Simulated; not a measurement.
# Al3GaN4: convergence and cost

The task, for Al3GaN4: see how the k-point mesh on the displaced cell moves the results.

Method: DFT PBE, scalar-relativistic, plane waves, PAW.

### Step 1. The system as given

Symmetry: P-43m, No. 215, cubic system. Conventional cell: a = 4.401 Å, b = 4.401 Å, c = 4.401 Å, α = 90.00°, β = 90.00°, γ = 90.00°. Al (site symmetry -42m) is surrounded by 4 N at 1.89 Å. Around Ga (site symmetry -43m) lie 4 N at 1.95 Å. N (site symmetry 3m) has 3 Al at 1.89 Å and 1 Ga at 1.95 Å as nearest neighbours.

Structure file:

```
Al Ga N
1.0
     4.40144    0.00000    0.00000
     0.00000    4.40144    0.00000
     0.00000    0.00000    4.40144
Al Ga N
3 1 4
Direct
  0.50000 0.50000 0.00000
  0.50000 0.00000 0.50000
  0.00000 0.50000 0.50000
  0.00000 0.00000 0.00000
  0.74416 0.74416 0.25584
  0.74416 0.25584 0.74416
  0.25584 0.74416 0.74416
  0.25584 0.25584 0.25584
```

The structure comes from the Materials Project (structure only); it is used as listed.

### Step 2. The base input

File input.yaml:

```yaml
crystal:
  lattice:
    - [4.40143853, 0.0, 0.0]
    - [0.0, 4.40143853, 0.0]
    - [0.0, 0.0, 4.40143853]
  atoms:
    - { symbol: Al, position: [0.5, 0.5, 0.0] }
    - { symbol: Al, position: [0.5, 0.0, 0.5] }
    - { symbol: Al, position: [0.0, 0.5, 0.5] }
    - { symbol: Ga, position: [0.0, 0.0, 0.0] }
    - { symbol: "N", position: [0.74416343, 0.74416343, 0.25583657] }
    - { symbol: "N", position: [0.74416343, 0.25583657, 0.74416343] }
    - { symbol: "N", position: [0.25583657, 0.74416343, 0.74416343] }
    - { symbol: "N", position: [0.25583657, 0.25583657, 0.25583657] }
basis:
  ecutwfc: 420
kpoints:
  mp_grid: { grid: [6, 6, 6] }
hamiltonian:
  xc: pbe
scf:
  occupations: { method: gaussian, width: 0.02 }
output:
  forces: true
  stress: true
  eigenvalues: true
  populations: true
  write_density: true
  write_potential: true
  elf: true
  volumetric_format: npy
```


The runs on the displaced cell use a copy made earlier, with the atoms moved and the axes strained (about 1 %) at random, so that forces and shear stress do not vanish.

### Step 3. K-point mesh on the displaced cell: 1×1×1

File input.yaml:

```yaml
crystal:
  lattice:
    - [4.4137896429, -0.0181476211, 0.0081609247]
    - [-0.0181476211, 4.3651096291, -0.0286297377]
    - [0.0081609247, -0.0286297377, 4.3692079109]
  atoms:
    - { symbol: Al, position: [0.4901070288, 0.4980314416, 0.0112300058] }
    - { symbol: Al, position: [0.4894958118, 0.0144456174, 0.5014428304] }
    - { symbol: Al, position: [0.0005011309, 0.4936002152, 0.4864292726] }
    - { symbol: Ga, position: [0.0046974103, 0.0192022839, 0.0003253967] }
    - { symbol: "N", position: [0.733426241, 0.7405664282, 0.2405551211] }
    - { symbol: "N", position: [0.7567444479, 0.2816343214, 0.7488744937] }
    - { symbol: "N", position: [0.2571725654, 0.708423933, 0.7404753186] }
    - { symbol: "N", position: [0.2769637749, 0.2667374458, 0.26178616] }
basis:
  ecutwfc: 420
kpoints:
  mp_grid: { grid: [1, 1, 1] }
hamiltonian:
  xc: pbe
scf:
  occupations: { method: gaussian, width: 0.02 }
output:
  forces: true
  stress: true
  eigenvalues: true
```

Run with:

```console
$ dft run input.yaml --threads 2 --pin off --max-ram 5120MiB --backend cpu --events-out ev --progress --plain --runs-dir out
```

Standard output:

```text
Warning: RAYON_NUM_THREADS=2 ignored (pool sized by the plan → 2); use --threads N
Engine: dft, x86_64-unknown-linux-gnu
Pseudopotentials: kind: paw
Pseudopotential: Al, paw, valence charge 3, recommended cutoff 420 eV (normal), Al.paw
Pseudopotential: Ga, paw, valence charge 13, recommended cutoff 420 eV (normal), Ga.paw
Pseudopotential: N, paw, valence charge 5, recommended cutoff 420 eV (normal), N.paw
Functional definition: PBE
  parameter kappa = 0.804
  parameter beta = 0.06672455060314922
  exchange = pbe_x(kappa = kappa, mu = beta*pi^2/3)
  correlation = pbe_c(beta = beta)
Crystal: 8 atoms, lattice volume = 84.175 Å³
Basis set: ecut = 420 eV, 1663 PW (Γ), exchange–correlation on 60×60×60 points (8 copies of the dense FFT grid, shifted against one another)
Bands: 29, of which v1, the nominal top of the filled ones, is band 21 counted from 1 (20 counted from 0)
Symmetry: 1 space group operations
Space group: P1 (ITA 1), of the structure as read, at distance tolerance 4.4e-5 Å
k-points: 1
Non-local potential: Al, projectors of the file, l = 0: 2, l = 1: 2, l = 2: 1
Non-local potential: Ga, projectors of the file, l = 0: 2, l = 1: 2, l = 2: 3, l = 3: 1
Non-local potential: N, projectors of the file, l = 0: 2, l = 1: 2, l = 2: 1
PAW form: soft (Blöchl's): semilocal exchange-correlation on the pseudo side does not see the compensation charge
PAW one-centre angular grid: Al, 110 points (default); XC on 64 Gauss nodes
PAW one-centre angular grid: Ga, 590 points (default); XC on 64 Gauss nodes
PAW one-centre angular grid: N, 110 points (default); XC on 64 Gauss nodes
Initial density: superposition of atomic densities (neutral atoms: chi_scale 0, normalization atom), corrected by the library's trained network
Initial wavefunctions: pseudopotential atomic-orbital guess
Functional: x = pbe(κ = 0.804, μ = 0.2195149727645171), c = pbe(β = 0.06672455060314922)
SCF iter   1: F=—  HF=-6932.738323 eV  |F-HF|=—  |Δ(HF+E_count)|=         —  Δρ=3.05e-2  dr2=9.97e-1  ethr=1.77e-3  ⟨swp⟩=10.0  Hψ=160  notcnv=0
preconditioner: auto → Resta (q_TF=auto, 2.430 Å⁻¹)  ε∞=5.0  [insulator: Δε(μ)=2.670 eV  Ē_g=13.085 eV  σ=0.020 eV  W_gap=1.00  n_scr=18 (ndim 8)  ℏωp=26.2 eV  f_vac=0.000  D(μ)=0.00/eV (n_scr^D=0)  ε∞_Penn≈5.0]
SCF iter   2: F=—  HF=-6932.495020 eV  |F-HF|=—  |Δ(HF+E_count)|=   2.43e-1  Δρ=1.24e-2  dr2=1.12e-1  ethr=1.77e-3  ⟨swp⟩=2.0  Hψ=53  notcnv=0  defer=1
SCF iter   3: F=—  HF=-6932.497586 eV  |F-HF|=—  |Δ(HF+E_count)|=   2.57e-3  Δρ=5.49e-3  dr2=2.47e-2  ethr=2.68e-4  ⟨swp⟩=3.0  Hψ=55  notcnv=0  defer=1
SCF iter   4: F=—  HF=-6932.513117 eV  |F-HF|=—  |Δ(HF+E_count)|=   1.55e-2  Δρ=1.79e-3  dr2=3.04e-3  ethr=5.88e-5  ⟨swp⟩=3.0  Hψ=58  notcnv=0
automatic band count: iteration 4 solves 28 bands in place of 29: the levels show a gap, and the empty bands left out lie too high to hold charge; the band table lists the bands solved (type scf.n_extra_bands for more)
SCF iter   5: F=—  HF=-6932.515259 eV  |F-HF|=—  |Δ(HF+E_count)|=   2.14e-3  Δρ=8.32e-4  dr2=4.55e-4  ethr=7.23e-6  ⟨swp⟩=2.0  Hψ=56  notcnv=0
SCF iter   6: F=—  HF=-6932.515775 eV  |F-HF|=—  |Δ(HF+E_count)|=   5.16e-4  Δρ=2.19e-4  dr2=3.84e-5  ethr=1.08e-6  ⟨swp⟩=2.0  Hψ=55  notcnv=0
SCF iter   7: F=—  HF=-6932.515829 eV  |F-HF|=—  |Δ(HF+E_count)|=   5.41e-5  Δρ=8.80e-5  dr2=5.21e-6  ethr=9.13e-8  ⟨swp⟩=2.0  Hψ=49  notcnv=0
SCF iter   8: F=—  HF=-6932.515832 eV  |F-HF|=—  |Δ(HF+E_count)|=   3.39e-6  Δρ=1.79e-5  dr2=2.17e-7  ethr=1.24e-8  ⟨swp⟩=2.0  Hψ=49  notcnv=0
SCF iter   9: F=-6932.515832 eV  HF=-6932.515832 eV  |F-HF|=7.48e-9  |Δ(HF+E_count)|=   1.73e-7  Δρ=6.17e-6  dr2=3.09e-8  ethr=2.38e-10  ⟨swp⟩=5.0  Hψ=108  notcnv=0
SCF 1 converged in 9 iterations: F = -6932.515832 eV  dr2 = 3.09e-8
SCF converged after 9 iterations
Free energy (F): -6932.515832 eV
Harris-Foulkes:  -6932.515832 eV  (|F-HF|=7.48e-9)
Internal energy: -6932.515832 eV  (E = F + TS)
E sigma→0 (E₀):  -6932.515832 eV
Fermi energy:    9.768415 eV
--- Per-component energies (eV) ---
  E_band       = 46.963919
  E_kinetic    = 745.640759
  E_local      = -3014.926791  (includes V_loc(G=0)·N_el)
  E_nonlocal   = 638.617664
  E_hartree    = 1323.911491
  E_xc         = -435.975058
  E_vxc        = -460.187614  (∫ρ·V_xc dr)
  E_paw        = -3908.218125  (= ΣΔE_a)
  E_vpaw       = -510.004538  (= ΣTr[D̂ρ^β])
  E_aug_tail   = 0.000289  (compensation charges beyond the density's cutoff)
  E_ewald      = -2281.566061
  E_smearing   = -0.000000  (= −TS)
  E_closure    = 0.000000  (closes the sum)
  Σ components = -6932.515832   (vs F -6932.515832, Δ=0.00e0)
--- Forces (eV/Å), atoms counted from 1 ---
  atom   1  Al     1.59507768     0.99893725    -1.96478161
  atom   2  Al     1.61477604    -2.02767923     0.76632486
  atom   3  Al    -0.48345044     1.29983953     0.74850987
  atom   4  Ga    -0.43793495    -1.78247038    -0.54041512
  atom   5  N      0.22239996     1.16380144     1.31574907
  atom   6  N     -1.21034006    -0.90290761    -0.41354126
  atom   7  N      0.01083979     1.87036044    -0.31961275
  atom   8  N     -1.31126907    -0.61989036     0.40775047
  max |Σ_I F_I| component: 9.89e-5 eV/Å
--- Stress (GPa, compression-positive) ---
       14.478632       3.382321       0.910542
        3.382433      14.608417       1.520785
        0.910502       1.520688      19.246526
  P = ⅓ Tr σ = 16.1112 GPa (161.112 kbar)
--- Band table (eV) ---
  k-point 0: bands = ["-7.2077", "-6.0025", "-5.8545", "-5.7562", "-5.5121", "-5.4467", "-4.1309", "-3.6434", "-3.5793", "2.2631", "3.0644", "3.1608", "5.8885", "5.9816", "6.0952", "6.2719", "6.4133", "6.5645", "8.0262", "8.3032", "8.5824", "10.9544", "11.2194", "11.5417", "12.4227", "14.6619", "16.4300", "16.6725"]
```

Run time: 1.5 s. Hardware: 2 threads of Intel Xeon at 2.50GHz (Skylake/Cascade Lake), shared host; peak memory 0.31 GiB.

This run gives -866.5645 eV/atom at zero smearing, pressure 16.11 GPa, largest force 2.721 eV/Å and a gap of 2.37 eV on the mesh.

### Step 4. K-point mesh on the displaced cell: 2×2×2

Edit input.yaml of step 3 so:

```diff
@@ -17,3 +17,3 @@
 kpoints:
-  mp_grid: { grid: [1, 1, 1] }
+  mp_grid: { grid: [2, 2, 2] }
 hamiltonian:
```

Run with:

```console
$ dft run input.yaml --threads 2 --pin off --max-ram 5120MiB --backend cpu --events-out ev --progress --plain --runs-dir out
```

Standard output:

```text
Warning: RAYON_NUM_THREADS=2 ignored (pool sized by the plan → 2); use --threads N
Engine: dft, x86_64-unknown-linux-gnu
Pseudopotentials: kind: paw
Pseudopotential: Al, paw, valence charge 3, recommended cutoff 420 eV (normal), Al.paw
Pseudopotential: Ga, paw, valence charge 13, recommended cutoff 420 eV (normal), Ga.paw
Pseudopotential: N, paw, valence charge 5, recommended cutoff 420 eV (normal), N.paw
Functional definition: PBE
  parameter kappa = 0.804
  parameter beta = 0.06672455060314922
  exchange = pbe_x(kappa = kappa, mu = beta*pi^2/3)
  correlation = pbe_c(beta = beta)
Crystal: 8 atoms, lattice volume = 84.175 Å³
Basis set: ecut = 420 eV, 1663 PW (Γ), exchange–correlation on 60×60×60 points (8 copies of the dense FFT grid, shifted against one another)
Bands: 29, of which v1, the nominal top of the filled ones, is band 21 counted from 1 (20 counted from 0)
Symmetry: 1 space group operations
Space group: P1 (ITA 1), of the structure as read, at distance tolerance 4.4e-5 Å
k-points: 8
Non-local potential: Al, projectors of the file, l = 0: 2, l = 1: 2, l = 2: 1
Non-local potential: Ga, projectors of the file, l = 0: 2, l = 1: 2, l = 2: 3, l = 3: 1
Non-local potential: N, projectors of the file, l = 0: 2, l = 1: 2, l = 2: 1
PAW form: soft (Blöchl's): semilocal exchange-correlation on the pseudo side does not see the compensation charge
PAW one-centre angular grid: Al, 110 points (default); XC on 64 Gauss nodes
PAW one-centre angular grid: Ga, 590 points (default); XC on 64 Gauss nodes
PAW one-centre angular grid: N, 110 points (default); XC on 64 Gauss nodes
Initial density: superposition of atomic densities (neutral atoms: chi_scale 0, normalization atom), corrected by the library's trained network
Initial wavefunctions: pseudopotential atomic-orbital guess
Functional: x = pbe(κ = 0.804, μ = 0.2195149727645171), c = pbe(β = 0.06672455060314922)
SCF iter   1: F=—  HF=-6939.407377 eV  |F-HF|=—  |Δ(HF+E_count)|=         —  Δρ=2.56e-3  dr2=4.52e-3  ethr=1.77e-3  ⟨swp⟩=7.9  Hψ=1222  notcnv=0
preconditioner: auto → Resta (q_TF=auto, 2.430 Å⁻¹)  ε∞=4.2  [insulator: Δε(μ)=2.670 eV  Ē_g=14.752 eV  σ=0.020 eV  W_gap=1.00  n_scr=18 (ndim 8)  ℏωp=26.2 eV  f_vac=0.000  D(μ)=0.00/eV (n_scr^D=0)  ε∞_Penn≈4.2]
SCF iter   2: F=—  HF=-6939.406774 eV  |F-HF|=—  |Δ(HF+E_count)|=   6.03e-4  Δρ=1.08e-3  dr2=5.55e-4  ethr=1.08e-5  ⟨swp⟩=2.1  Hψ=486  notcnv=0  defer=22
SCF iter   3: F=—  HF=-6939.406869 eV  |F-HF|=—  |Δ(HF+E_count)|=   9.51e-5  Δρ=4.03e-4  dr2=9.64e-5  ethr=1.32e-6  ⟨swp⟩=2.2  Hψ=380  notcnv=0  defer=14
automatic band count: iteration 3 solves 28 bands in place of 29: the levels show a gap, and the empty bands left out lie too high to hold charge; the band table lists the bands solved (type scf.n_extra_bands for more)
SCF iter   4: F=—  HF=-6939.406899 eV  |F-HF|=—  |Δ(HF+E_count)|=   2.97e-5  Δρ=1.03e-4  dr2=7.90e-6  ethr=2.30e-7  ⟨swp⟩=2.0  Hψ=306  notcnv=0  defer=14
SCF iter   5: F=—  HF=-6939.406901 eV  |F-HF|=—  |Δ(HF+E_count)|=   2.02e-6  Δρ=3.90e-5  dr2=1.21e-6  ethr=1.88e-8  ⟨swp⟩=2.0  Hψ=364  notcnv=0  defer=14
SCF iter   6: F=—  HF=-6939.406902 eV  |F-HF|=—  |Δ(HF+E_count)|=   5.32e-7  Δρ=1.26e-5  dr2=1.07e-7  ethr=2.88e-9  ⟨swp⟩=2.0  Hψ=369  notcnv=0  defer=14
SCF iter   7: F=-6939.406902 eV  HF=-6939.406902 eV  |F-HF|=6.66e-9  |Δ(HF+E_count)|=   7.24e-9  Δρ=4.79e-6  dr2=1.67e-8  ethr=2.38e-10  ⟨swp⟩=8.0  Hψ=884  notcnv=0
SCF 1 converged in 7 iterations: F = -6939.406902 eV  dr2 = 1.67e-8
SCF converged after 7 iterations
Free energy (F): -6939.406902 eV
Harris-Foulkes:  -6939.406902 eV  (|F-HF|=6.66e-9)
Internal energy: -6939.406902 eV  (E = F + TS)
E sigma→0 (E₀):  -6939.406902 eV
Fermi energy:    9.432432 eV
--- Per-component energies (eV) ---
  E_band       = 31.551985
  E_kinetic    = 729.304246
  E_local      = -3002.071600  (includes V_loc(G=0)·N_el)
  E_nonlocal   = 641.953803
  E_hartree    = 1314.706929
  E_xc         = -435.007942
  E_vxc        = -458.886455  (∫ρ·V_xc dr)
  E_paw        = -3906.726548  (= ΣΔE_a)
  E_vpaw       = -508.163443  (= ΣTr[D̂ρ^β])
  E_aug_tail   = 0.000272  (compensation charges beyond the density's cutoff)
  E_ewald      = -2281.566061
  E_smearing   = -0.000000  (= −TS)
  E_closure    = -0.000000  (closes the sum)
  Σ components = -6939.406902   (vs F -6939.406902, Δ=0.00e0)
--- Forces (eV/Å), atoms counted from 1 ---
  atom   1  Al     1.40987594     0.89332364    -1.94801602
  atom   2  Al     1.60085956    -2.02845209     1.07941003
  atom   3  Al    -0.72917755     1.38086003     0.18618655
  atom   4  Ga    -0.33521355    -1.66652808    -0.52786715
  atom   5  N      1.31829978     1.66618394     1.44853725
  atom   6  N     -1.00227203    -2.04293230    -0.20089564
  atom   7  N     -0.17057003     3.21723239     0.00403590
  atom   8  N     -2.09180916    -1.41967194    -0.04138252
  max |Σ_I F_I| component: 1.56e-5 eV/Å
--- Stress (GPa, compression-positive) ---
        9.315367       3.065516       0.713195
        3.065591       8.235200      -0.113232
        0.713158      -0.113297      11.855043
  P = ⅓ Tr σ = 9.8019 GPa (98.019 kbar)
--- Band table (eV; the first three rows and the last of 8) ---
  k-point 0: bands = ["-7.5432", "-5.9329", "-5.6604", "-5.5325", "-5.1319", "-5.1022", "-4.2856", "-3.9648", "-3.9087", "2.0564", "2.7626", "2.8953", "5.5263", "5.6130", "5.7335", "5.8753", "6.0358", "6.1949", "7.5595", "7.8218", "8.1127", "10.7522", "10.9692", "11.3050", "12.1531", "14.5522", "16.3596", "16.5748"]
  k-point 1: bands = ["-6.8073", "-6.2865", "-5.7147", "-5.5951", "-5.1042", "-5.0796", "-4.9243", "-4.0414", "-3.8485", "3.0940", "3.6320", "4.0323", "4.3231", "4.4515", "4.8105", "5.0798", "5.4567", "6.5329", "6.6767", "7.0455", "7.1141", "12.9352", "13.0706", "13.7106", "14.4961", "15.8480", "17.1597", "18.7206"]
  k-point 2: bands = ["-6.9107", "-6.0198", "-5.8221", "-5.5817", "-5.1264", "-5.0744", "-4.9961", "-4.0757", "-3.7895", "3.2057", "3.4081", "4.0631", "4.2910", "4.6385", "4.9412", "5.0021", "5.5191", "6.1747", "6.5346", "6.8487", "7.4622", "13.1150", "13.4893", "13.6666", "14.6386", "15.9496", "17.4944", "17.9890"]
  k-point 7: bands = ["-6.5005", "-6.0346", "-5.8334", "-5.3076", "-5.0946", "-5.0655", "-4.4600", "-4.3147", "-4.2317", "1.0754", "1.5542", "1.6851", "2.2766", "6.5438", "6.6805", "7.1543", "7.1932", "7.2814", "7.5138", "7.7277", "8.0037", "12.9175", "14.3598", "14.7250", "14.8733", "16.7252", "17.0439", "17.4943"]
```

Wall time 2.2 s (2 threads of Intel Xeon at 2.50GHz (Skylake/Cascade Lake), shared host); peak memory 0.36 GiB.

Read-out: -867.4259 eV/atom at zero smearing, pressure 9.80 GPa, largest force 3.222 eV/Å and a gap of 2.64 eV on the mesh.

(Part 1 of 2 ends here.)
